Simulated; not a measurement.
Here is a calculation.

The input input.yaml:

```yaml
crystal:
  lattice:
    - [3.936886, 0.0, 0.0]
    - [0.0, 3.936886, 0.0]
    - [0.0, 0.0, 3.936886]
  atoms:
    - { symbol: Sn, position: [0.0, 0.0, 0.0] }
    - { symbol: Cr, position: [0.5, 0.5, 0.0], spin: 1.5 }
    - { symbol: Cr, position: [0.0, 0.5, 0.5], spin: 1.5 }
    - { symbol: Cr, position: [0.5, 0.0, 0.5], spin: 1.5 }
    - { symbol: "N", position: [0.5, 0.5, 0.5] }
hamiltonian:
  xc: pbe
  pseudopotentials: { kind: paw }
magnetization:
  spin_polarized: true
  initial_magnetization: 4.5
  spin_locking: { lock_magnetization: hard }
kpoints:
  mp_grid: { grid: [6, 6, 6] }
scf:
  occupations: { method: fermi_dirac, width: 0.05 }
  lower_state_search: "off"
output:
  forces: true
  stress: true
  eigenvalues: true
```

Potentials or basis: built-in PAW.

The run is started by

```console
$ dft run input.yaml --threads 2 --pin off --max-ram 5632MiB --backend cpu --events-out ev --progress --plain --runs-dir out
```

Problem. Estimate the pressure.

Solution. 3.7 GPa.

Caveat: the total moment is fixed, so each spin has its own Fermi level; the thresholds are loose for stress.

The PBE single point behind this (5 atoms in its input) took 4.2 s of wall time on 2 threads of Arm Neoverse V1, with a peak memory of 0.39 GiB. The host was shared, and the program was a development build.
